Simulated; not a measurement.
# Ta2Co: magnetic states

This session on Ta2Co sets out to find which magnetic order is lowest.

Program: an electronic-structure code. Level of theory: DFT PBE, scalar-relativistic, plane waves, PAW. These are calculated values, not measurements.

1 further run of the same task is left out (set aside as unsound or not needed).

**1. The starting structure**

It takes space group I4/mcm (No. 140, tetragonal). The conventional cell has a = 6.084 Å, b = 6.084 Å, c = 4.966 Å, α = 90.00°, β = 90.00°, γ = 90.00°. Ta (site symmetry m2m) is surrounded by 4 Co at 2.60 Å and 3 Ta at 2.78 to 2.91 Å. Co (site symmetry 422) has 2 Co at 2.48 Å and 8 Ta at 2.60 Å in its first shell of neighbours.

Structure file:

```
CELL_PARAMETERS angstrom
-3.04214 3.04214 2.48276
3.04214 -3.04214 2.48276
3.04214 3.04214 -2.48276
ATOMIC_POSITIONS crystal
Ta 0.16135 0.66135 0.82271
Ta 0.66135 0.83865 0.50000
Ta 0.33865 0.16135 0.50000
Ta 0.83865 0.33865 0.17729
Co 0.75000 0.75000 0.00000
Co 0.25000 0.25000 0.00000
```

Source of the structure: the Materials Project (structure only). It is taken as it stands there.

**2. The base input**

Contents of input.yaml:

```yaml
crystal:
  lattice:
    - [-3.0421390431, 3.0421390431, 2.4827621954]
    - [3.0421390431, -3.0421390431, 2.4827621954]
    - [3.0421390431, 3.0421390431, -2.4827621954]
  atoms:
    - { symbol: Ta, position: [0.16135385, 0.66135385, 0.82270769] }
    - { symbol: Ta, position: [0.66135385, 0.83864616, 0.5] }
    - { symbol: Ta, position: [0.33864615, 0.16135385, 0.5] }
    - { symbol: Ta, position: [0.83864616, 0.33864615, 0.17729231] }
    - { symbol: Co, position: [0.75, 0.75, 0.0] }
    - { symbol: Co, position: [0.25, 0.25, 0.0] }
basis:
  ecutwfc: 420
kpoints:
  mp_grid: { grid: [10, 10, 10] }
hamiltonian:
  xc: pbe
scf:
  occupations: { method: gaussian, width: 0.1 }
output:
  forces: true
  stress: true
  eigenvalues: true
  populations: true
  write_density: true
  write_potential: true
  elf: true
  volumetric_format: npy
```

It was run beforehand and gave: -8330.4727 eV/atom at zero smearing, pressure 3.93 GPa, largest force 0.079 eV/Å, no gap on the mesh, in 7 SCF cycles and 25 s.

**3. Start: large parallel starting moments**

Contents of input.yaml:

```yaml
crystal:
  lattice:
    - [-3.0421390431, 3.0421390431, 2.4827621954]
    - [3.0421390431, -3.0421390431, 2.4827621954]
    - [3.0421390431, 3.0421390431, -2.4827621954]
  atoms:
    - { symbol: Ta, position: [0.1613538462, 0.6613538462, 0.8227076925] }
    - { symbol: Ta, position: [0.6613538462, 0.8386461538, 0.5] }
    - { symbol: Ta, position: [0.3386461538, 0.1613538462, 0.5] }
    - { symbol: Ta, position: [0.8386461538, 0.3386461538, 0.1772923075] }
    - { symbol: Co, position: [0.75, 0.75, 0.0], spin: 4.5 }
    - { symbol: Co, position: [0.25, 0.25, 0.0], spin: 4.5 }
basis:
  ecutwfc: 420
kpoints:
  mp_grid: { grid: [10, 10, 10] }
hamiltonian:
  xc: pbe
scf:
  occupations: { method: gaussian, width: 0.1 }
  lower_state_search: "off"
output:
  forces: true
  stress: true
  eigenvalues: true
  populations: true
magnetization:
  spin_polarized: true
```

Command:

```
$ dft run input.yaml --threads 1 --pin off --max-ram 2560MiB --backend cpu --events-out ev --progress --plain --runs-dir out
```

Standard output:

```text
Warning: RAYON_NUM_THREADS=1 ignored (pool sized by the plan → 1); use --threads N
Engine: dft, x86_64-unknown-linux-gnu
Pseudopotentials: kind: paw
Pseudopotential: Ta, paw, valence charge 13, recommended cutoff 420 eV (normal), Ta.paw
Pseudopotential: Co, paw, valence charge 17, recommended cutoff 420 eV (normal), Co.paw
Functional definition: PBE
  parameter kappa = 0.804
  parameter beta = 0.06672455060314922
  exchange = pbe_x(kappa = kappa, mu = beta*pi^2/3)
  correlation = pbe_c(beta = beta)
Crystal: 6 atoms, lattice volume = 91.908 Å³
Basis set: ecut = 420 eV, 1801 PW (Γ), exchange–correlation on 72×72×72 points (8 copies of the dense FFT grid, shifted against one another)
Bands: 57, of which v1, the nominal top of the filled ones, is band 43 counted from 1 (42 counted from 0)
Symmetry: 16 space group operations
Space group: I4/mcm (ITA 140), of the structure as read, at distance tolerance 4.5e-5 Å
Magnetic group: BNS 140.541 (UNI 1201), of the structure as read, at distance tolerance 4.5e-5 Å
k-points: 102 of 1000
Non-local potential: Ta, projectors of the file, l = 0: 3, l = 1: 2, l = 2: 2, l = 3: 1
Non-local potential: Co, projectors of the file, l = 0: 3, l = 1: 2, l = 2: 3, l = 3: 1
PAW form: soft (Blöchl's): semilocal exchange-correlation on the pseudo side does not see the compensation charge
PAW one-centre angular grid: Ta, 590 points (default); XC on 64 Gauss nodes
PAW one-centre angular grid: Co, 590 points (default); XC on 64 Gauss nodes
Initial density: superposition of atomic densities (chi_scale 0.1, normalization cell)
Starting moments: Σ|m| = 9 μB on 2 of 6 sites
Initial wavefunctions: pseudopotential atomic-orbital guess
Functional: x = pbe(κ = 0.804, μ = 0.2195149727645171), c = pbe(β = 0.06672455060314922)
SCF iter   1: F=—  HF=-49979.749227 eV  |F-HF|=—  |Δ(HF+E_count)|=         —  Δρ=2.12e-1 (↑1.54e-1 ↓2.12e-1)  dr2=1.17e1  dr2_m=2.74e1  M=2.857 μB ∫|m|=3.294 μB  β_m=0.30  ethr=3.10e-3  ⟨swp⟩=5.8  Hψ=38183  notcnv=0
preconditioner: auto → Kerker (q_TF=auto, 2.698 Å⁻¹)  [metal: Δε(μ)=0.003 eV  Ē_g=6.401 eV  σ=0.100 eV  W_gap=0.02  n_scr=34 (ndim 8)  ℏωp=23.9 eV  f_vac=0.000  D(μ)=7.49/eV (n_scr^D=70)]
spin=Collinear: Kerker preconditioning applied to the charge; magnetization (m = ρ↑ − ρ↓) channel mixes plain (no charge-response kernel on spin).
SCF iter   2: F=—  HF=-49980.806124 eV  |F-HF|=—  |Δ(HF+E_count)|=    1.06e0  Δρ=1.48e-1 (↑1.48e-1 ↓8.61e-2)  dr2=3.37e0  dr2_m=1.10e1  M=2.966 μB ∫|m|=3.834 μB  β_m=0.30  ethr=3.10e-3  ⟨swp⟩=2.3  Hψ=17257  notcnv=0  defer=1264
SCF iter   3: F=—  HF=-49981.503670 eV  |F-HF|=—  |Δ(HF+E_count)|=   6.98e-1  Δρ=1.51e-1 (↑9.32e-2 ↓1.51e-1)  dr2=7.36e0  dr2_m=1.23e1  M=1.834 μB ∫|m|=2.685 μB  β_m=0.30  ethr=3.10e-3  ⟨swp⟩=2.0  Hψ=16740  notcnv=0  defer=1265
SCF iter   4: F=—  HF=-49981.878925 eV  |F-HF|=—  |Δ(HF+E_count)|=   3.75e-1  Δρ=1.05e-1 (↑1.05e-1 ↓1.65e-2)  dr2=8.39e0  dr2_m=2.69e0  M=2.566 μB ∫|m|=3.580 μB  β_m=0.30  ethr=3.10e-3  ⟨swp⟩=3.0  Hψ=18615  notcnv=0  defer=1257
SCF iter   5: F=—  HF=-49981.785345 eV  |F-HF|=—  |Δ(HF+E_count)|=   9.36e-2  Δρ=8.86e-2 (↑6.38e-2 ↓8.86e-2)  dr2=6.18e-1  dr2_m=4.88e0  M=1.448 μB ∫|m|=2.599 μB  β_m=0.30  ethr=3.10e-3  ⟨swp⟩=2.1  Hψ=14821  notcnv=0  defer=1248
SCF iter   6: F=—  HF=-49982.065803 eV  |F-HF|=—  |Δ(HF+E_count)|=   2.80e-1  Δρ=6.95e-2 (↑5.76e-2 ↓6.95e-2)  dr2=1.43e-1  dr2_m=3.40e0  M=1.167 μB ∫|m|=2.352 μB  β_m=0.30  ethr=7.18e-4  ⟨swp⟩=1.5  Hψ=14031  notcnv=0  defer=1245
SCF iter   7: F=—  HF=-49982.282635 eV  |F-HF|=—  |Δ(HF+E_count)|=   2.17e-1  Δρ=6.20e-2 (↑4.83e-2 ↓6.20e-2)  dr2=1.84e-1  dr2_m=2.56e0  M=0.886 μB ∫|m|=2.077 μB  β_m=0.30  ethr=1.67e-4  ⟨swp⟩=1.6  Hψ=12313  notcnv=0  defer=1245
SCF iter   8: F=—  HF=-49982.435679 eV  |F-HF|=—  |Δ(HF+E_count)|=   1.53e-1  Δρ=5.12e-2 (↑4.22e-2 ↓5.12e-2)  dr2=8.62e-2  dr2_m=1.84e0  M=0.700 μB ∫|m|=1.852 μB  β_m=0.30  ethr=1.67e-4  ⟨swp⟩=1.5  Hψ=12407  notcnv=0  defer=1246
SCF iter   9: F=—  HF=-49982.543242 eV  |F-HF|=—  |Δ(HF+E_count)|=   1.08e-1  Δρ=4.01e-2 (↑4.01e-2 ↓3.68e-2)  dr2=8.21e-3  dr2_m=1.25e0  M=0.593 μB ∫|m|=1.680 μB  β_m=0.30  ethr=1.00e-4  ⟨swp⟩=1.5  Hψ=12772  notcnv=0  defer=1246
SCF iter  10: F=—  HF=-49982.622138 eV  |F-HF|=—  |Δ(HF+E_count)|=   7.89e-2  Δρ=3.60e-2 (↑3.19e-2 ↓3.60e-2)  dr2=1.90e-2  dr2_m=9.71e-1  M=0.449 μB ∫|m|=1.471 μB  β_m=0.30  ethr=9.54e-6  ⟨swp⟩=2.0  Hψ=14666  notcnv=0  defer=1274
Mixer restart at iter 10: flushing history
spin-set hold released at iteration 10 (site moments contracting): the magnetisation degrees of freedom join the quasi-Newton model from the next iteration; the mixer history was flushed
SCF iter  11: F=—  HF=-49982.680533 eV  |F-HF|=—  |Δ(HF+E_count)|=   5.84e-2  Δρ=3.05e-2 (↑3.05e-2 ↓2.67e-2)  dr2=7.80e-3  dr2_m=6.89e-1  M=0.372 μB ∫|m|=1.315 μB  β_m=0.52  ethr=9.54e-6  ⟨swp⟩=1.5  Hψ=15310  notcnv=0  defer=1274
SCF iter  12: F=—  HF=-49983.174257 eV  |F-HF|=—  |Δ(HF+E_count)|=   4.94e-1  Δρ=5.97e-2 (↑2.89e-2 ↓5.97e-2)  dr2=5.62e0  dr2_m=2.03e-1  M=0.047 μB ∫|m|=0.632 μB  β_m=0.15  ethr=9.07e-6  ⟨swp⟩=3.3  Hψ=25695  notcnv=0  defer=1278  recentre
SCF iter  13: F=—  HF=-49982.771290 eV  |F-HF|=—  |Δ(HF+E_count)|=   4.03e-1  Δρ=1.99e-2 (↑1.99e-2 ↓1.83e-2)  dr2=1.21e-3  dr2_m=3.07e-1  M=0.200 μB ∫|m|=0.940 μB  β_m=0.53  ethr=9.07e-6  ⟨swp⟩=3.2  Hψ=27027  notcnv=0  defer=1334
SCF iter  14: F=—  HF=-49982.845456 eV  |F-HF|=—  |Δ(HF+E_count)|=   7.42e-2  Δρ=2.23e-3 (↑2.23e-3 ↓1.62e-3)  dr2=7.37e-3  dr2_m=1.28e-3  M=-0.064 μB ∫|m|=0.155 μB  β_m=0.77  ethr=1.41e-6  ⟨swp⟩=3.3  Hψ=24842  notcnv=0  defer=1340
SCF iter  15: F=—  HF=-49982.847085 eV  |F-HF|=—  |Δ(HF+E_count)|=   1.63e-3  Δρ=1.08e-3 (↑1.08e-3 ↓5.33e-4)  dr2=9.60e-4  dr2_m=3.56e-4  M=-0.030 μB ∫|m|=0.089 μB  β_m=0.88  ethr=1.41e-6  ⟨swp⟩=2.0  Hψ=14601  notcnv=0  defer=1338
SCF iter  16: F=—  HF=-49982.847754 eV  |F-HF|=—  |Δ(HF+E_count)|=   6.69e-4  Δρ=7.51e-4 (↑5.40e-4 ↓7.51e-4)  dr2=1.21e-3  dr2_m=1.93e-5  M=-0.007 μB ∫|m|=0.021 μB  β_m=0.94  ethr=1.12e-6  ⟨swp⟩=2.0  Hψ=14203  notcnv=0  defer=1338
SCF iter  17: F=—  HF=-49982.847731 eV  |F-HF|=—  |Δ(HF+E_count)|=   2.35e-5  Δρ=4.10e-4 (↑2.44e-4 ↓4.10e-4)  dr2=2.89e-4  dr2_m=7.53e-6  M=-0.003 μB ∫|m|=0.011 μB  β_m=0.73  ethr=1.12e-6  ⟨swp⟩=1.0  Hψ=10283  notcnv=0  defer=1338
SCF iter  18: F=—  HF=-49982.847718 eV  |F-HF|=—  |Δ(HF+E_count)|=   1.30e-5  Δρ=7.19e-5 (↑7.19e-5 ↓1.47e-5)  dr2=4.67e-6  dr2_m=1.37e-6  M=-0.001 μB ∫|m|=0.004 μB  β_m=0.87  ethr=3.36e-7  ⟨swp⟩=1.5  Hψ=11529  notcnv=0  defer=1338
SCF iter  19: F=—  HF=-49982.847712 eV  |F-HF|=—  |Δ(HF+E_count)|=   5.97e-6  Δρ=1.90e-5 (↑1.90e-5 ↓1.84e-5)  dr2=8.39e-7  dr2_m=4.61e-8  M=-0.001 μB ∫|m|=0.001 μB  β_m=0.80  ethr=5.43e-9  ⟨swp⟩=2.0  Hψ=14662  notcnv=0  defer=1339
iter 20 did not close the SCF: its close was put off for a magnetic moment that had not settled (scf_convergence_deferred on its scf_iter line)
SCF iter  20: F=-49982.847712 eV  HF=-49982.847712 eV  |F-HF|=5.85e-9  |Δ(HF+E_count)|=   7.52e-8  Δρ=2.20e-6 (↑2.20e-6 ↓2.20e-6)  dr2=5.11e-10  dr2_m=3.84e-9  M=-0.000 μB ∫|m|=0.000 μB  β_m=0.90  ethr=1.16e-10  ⟨swp⟩=9.4  Hψ=48639  notcnv=0
iter 21 did not close the SCF: its close was put off for a magnetic moment that had not settled (scf_convergence_deferred on its scf_iter line)
SCF iter  21: F=-49982.847712 eV  HF=-49982.847712 eV  |F-HF|=6.55e-11  |Δ(HF+E_count)|=   1.01e-8  Δρ=5.38e-7 (↑4.28e-7 ↓5.38e-7)  dr2=2.23e-10  dr2_m=1.38e-10  M=-0.000 μB ∫|m|=0.000 μB  β_m=0.95  ethr=1.00e-12  ⟨swp⟩=1.0  Hψ=34529  notcnv=0
SCF iter  22: F=-49982.847712 eV  HF=-49982.847712 eV  |F-HF|=1.46e-11  |Δ(HF+E_count)|=  4.22e-10  Δρ=8.69e-8 (↑7.20e-8 ↓8.69e-8)  dr2=6.06e-12  dr2_m=3.82e-12  M=-0.000 μB ∫|m|=0.000 μB  ethr=1.00e-12  ⟨swp⟩=1.0  Hψ=28100  notcnv=0
WARN: the starting moments were not kept: the SCF closed with an absolute magnetisation of 5.3e-6 μB, where they sum to 9 μB in size (2 sites). That is at most 0.1 of that sum. Measured as dr2_m measures the in/out step, that magnetisation stands 2.4e-12 eV from none, at or under the dr2_threshold of 1.0e-7 eV: it is no larger than a step whose dr2_m would equal this threshold. The system may hold no moment; this SCF shows only that its start led to no more than that. To try another start: raise the starting moments (crystal.atoms[].spin, magnetization.per_species, magnetization.initial_magnetization, or on a non-collinear deck that types none of these the spinor_matrix: blocks that start its atoms; where the total moment is fixed, keep their sum and leave initial_magnetization as it is; typed ones take the place of any that the run laid by itself, positive ones on a crystal's lanthanoids without a Hubbard term where scf.initial_density.shell_occupations: [] is typed) or, if the notice of its spin-set hold's release reads "site moments contracting" or "site moments show no strong build", lengthen the hold (scf.mixing.spin_hold: { on: { confirm: 4 } }). Each may lead to a state that holds a moment. A second SCF, from the converged charge density, with the starting moments and any scf.initial_density.shell_occupations laid on it anew, would have followed, and was not run: the deck does not ask for one (magnetization.retry_lost_moments is false, the default). To let it run, set magnetization.retry_lost_moments: true and run the deck again, where that key's refused combinations let it; where memory then withholds it, that run's warning says so.
SCF 1 converged in 22 iterations: F = -49982.847712 eV  dr2 = 6.06e-12
SCF converged after 22 iterations
Magnetization: -0.0000 μB (43.0000 up, 43.0000 down)
Absolute magnetization: 0.0000 μB (∫|ρ↑−ρ↓|, with the PAW one-centre terms)
Spin contamination: 0.0000 ħ² per cell (⟨S²⟩ above its minimum at these occupations)
Per-site moments (μB) at R_I (Å): [(-3.7302002595161793e-7, 1.071716298179761), (-3.730200256987059e-7, 1.071716298179761), (-3.7302002586077375e-7, 1.071716298179761), (-3.7302002609072636e-7, 1.071716298179761), (5.282280375263744e-8, 1.0241394056024997), (5.282280374656564e-8, 1.0241394056024997)]
Free energy (F): -49982.847712 eV
Harris-Foulkes:  -49982.847712 eV  (|F-HF|=1.46e-11)
Internal energy: -49982.824612 eV  (E = F + TS)
E sigma→0 (E₀):  -49982.836162 eV
Entropy (-TS):   -0.023099 eV (-3.850 meV/atom)
Fermi energy:    19.296065 eV
--- Per-component energies (eV) ---
  E_band       = -867.386070
  E_kinetic    = 2381.780430
  E_local      = -9196.366549  (includes V_loc(G=0)·N_el)
  E_nonlocal   = 957.443476
  E_hartree    = 3824.696130
  E_xc         = -1196.078476
  E_vxc        = -1232.231663  (∫ρ·V_xc dr)
  E_paw        = -36614.556014  (= ΣΔE_a)
  E_vpaw       = -1427.404564  (= ΣTr[D̂ρ^β])
  E_aug_tail   = 0.000780  (compensation charges beyond the density's cutoff)
  E_ewald      = -10139.744388
  E_smearing   = -0.023099  (= −TS)
  E_closure    = -0.000000  (closes the sum)
  Σ components = -49982.847712   (vs F -49982.847712, Δ=0.00e0)
--- Forces (eV/Å), atoms counted from 1 ---
  atom   1  Ta    -0.05561475    -0.05561475     0.00000000
  atom   2  Ta     0.05561475    -0.05561475     0.00000000
  atom   3  Ta    -0.05561475     0.05561475     0.00000000
  atom   4  Ta     0.05561475     0.05561475     0.00000000
  atom   5  Co     0.00000000     0.00000000     0.00000000
  atom   6  Co    -0.00000000     0.00000000     0.00000000
  max |Σ_I F_I| component: 1.39e-17 eV/Å
--- Stress (GPa, compression-positive) ---
        4.266635       0.000000       0.000000
        0.000000       4.266635       0.000000
        0.000000       0.000000       3.263747
  P = ⅓ Tr σ = 3.9323 GPa (39.323 kbar)
--- Band table (eV; the first three rows and the last of 204) ---
  k-point 0 ↑: bands = ["-75.6195", "-75.6004", "-48.2081", "-48.1606", "-48.1083", "-48.1083", "-39.0628", "-38.8815", "-38.8680", "-38.8680", "-38.8488", "-38.8488", "-15.0472", "-14.9633", "-14.8771", "-14.8771", "-14.8037", "-14.8037", "-14.6635", "-14.6270", "-14.5813", "-14.3128", "-14.3073", "-14.3073", "10.8086", "14.9371", "15.1304", "15.4802", "15.4802", "16.3216", "16.5199", "17.2542", "17.3536", "17.6332", "17.6665", "17.6665", "18.0610", "18.0610", "18.4542", "18.7501", "18.7501", "19.0179", "19.1309", "19.1309", "19.7700", "20.2954", "20.3808", "20.6607", "20.9293", "21.3212", "21.3212", "23.7861", "24.0674", "24.0674", "24.3008", "25.8268", "26.5762"]
  k-point 1 ↑: bands = ["-75.6196", "-75.6003", "-48.2065", "-48.1605", "-48.1101", "-48.1083", "-39.0627", "-38.8815", "-38.8680", "-38.8677", "-38.8488", "-38.8488", "-15.0383", "-14.9764", "-14.8930", "-14.8778", "-14.8023", "-14.7834", "-14.6576", "-14.6070", "-14.5885", "-14.3256", "-14.3163", "-14.3078", "10.9294", "14.9666", "14.9965", "15.5539", "15.6090", "16.1589", "16.5282", "16.9347", "17.2277", "17.6138", "17.6722", "18.0621", "18.0689", "18.1289", "18.3882", "18.6443", "18.6580", "19.0588", "19.0599", "19.1099", "19.7601", "20.3090", "20.4758", "20.6960", "21.0402", "21.3060", "21.3066", "23.8112", "23.9127", "24.1748", "24.3550", "26.0435", "26.3278"]
  k-point 2 ↑: bands = ["-75.6196", "-75.6003", "-48.2021", "-48.1599", "-48.1155", "-48.1084", "-39.0625", "-38.8816", "-38.8681", "-38.8671", "-38.8488", "-38.8487", "-15.0130", "-14.9972", "-14.9271", "-14.8795", "-14.7960", "-14.7451", "-14.6460", "-14.6054", "-14.5607", "-14.3745", "-14.3271", "-14.3096", "11.2819", "14.7347", "15.1640", "15.7052", "15.7596", "15.7869", "16.4536", "16.5711", "17.1647", "17.4027", "17.6251", "18.0844", "18.1255", "18.2800", "18.3690", "18.5944", "18.6738", "18.8501", "19.0676", "19.1021", "19.6965", "20.3437", "20.6576", "20.9069", "21.2737", "21.2874", "21.3556", "23.5610", "23.8735", "24.3642", "24.4921", "25.6220", "25.9723"]
  k-point 101 ↓: bands = ["-75.6196", "-75.6002", "-48.1493", "-48.1493", "-48.1476", "-48.1420", "-39.0608", "-38.8816", "-38.8656", "-38.8656", "-38.8484", "-38.8484", "-15.1385", "-15.0462", "-14.8910", "-14.7406", "-14.7158", "-14.7158", "-14.7026", "-14.5256", "-14.4613", "-14.4613", "-14.4090", "-14.4090", "14.6826", "14.6826", "14.8078", "14.8102", "15.1892", "16.3634", "16.3634", "16.6801", "16.7075", "16.7710", "16.9012", "17.3055", "17.5449", "17.5449", "17.8776", "18.0051", "18.6870", "18.8266", "18.8266", "20.3151", "20.4594", "20.4594", "20.6636", "21.3161", "21.9755", "21.9755", "21.9884", "22.4330", "23.5277", "23.7617", "23.9480", "23.9480", "24.6013"]
--- Löwdin populations: 6 sites ---
  site symbol       q [e]    m [muB]
     0     Ta     12.9262    -0.0000
     1     Ta     12.9262    -0.0000
     2     Ta     12.9262    -0.0000
     3     Ta     12.9262    -0.0000
     4     Co     16.7547     0.0000
     5     Co     16.7547     0.0000
  spilling = 0.009135 (of n_electrons = 86.000000)
```

It took 97 s on 1 thread of Intel Xeon at 2.60GHz (Ice Lake), shared host; peak memory 0.93 GiB.

This run gives -8330.4727 eV/atom at zero smearing, pressure 3.93 GPa, largest force 0.079 eV/Å and no gap on the mesh. The moments have vanished. The log warns that the starting moments were lost.

(Part 1 of 2 ends here.)
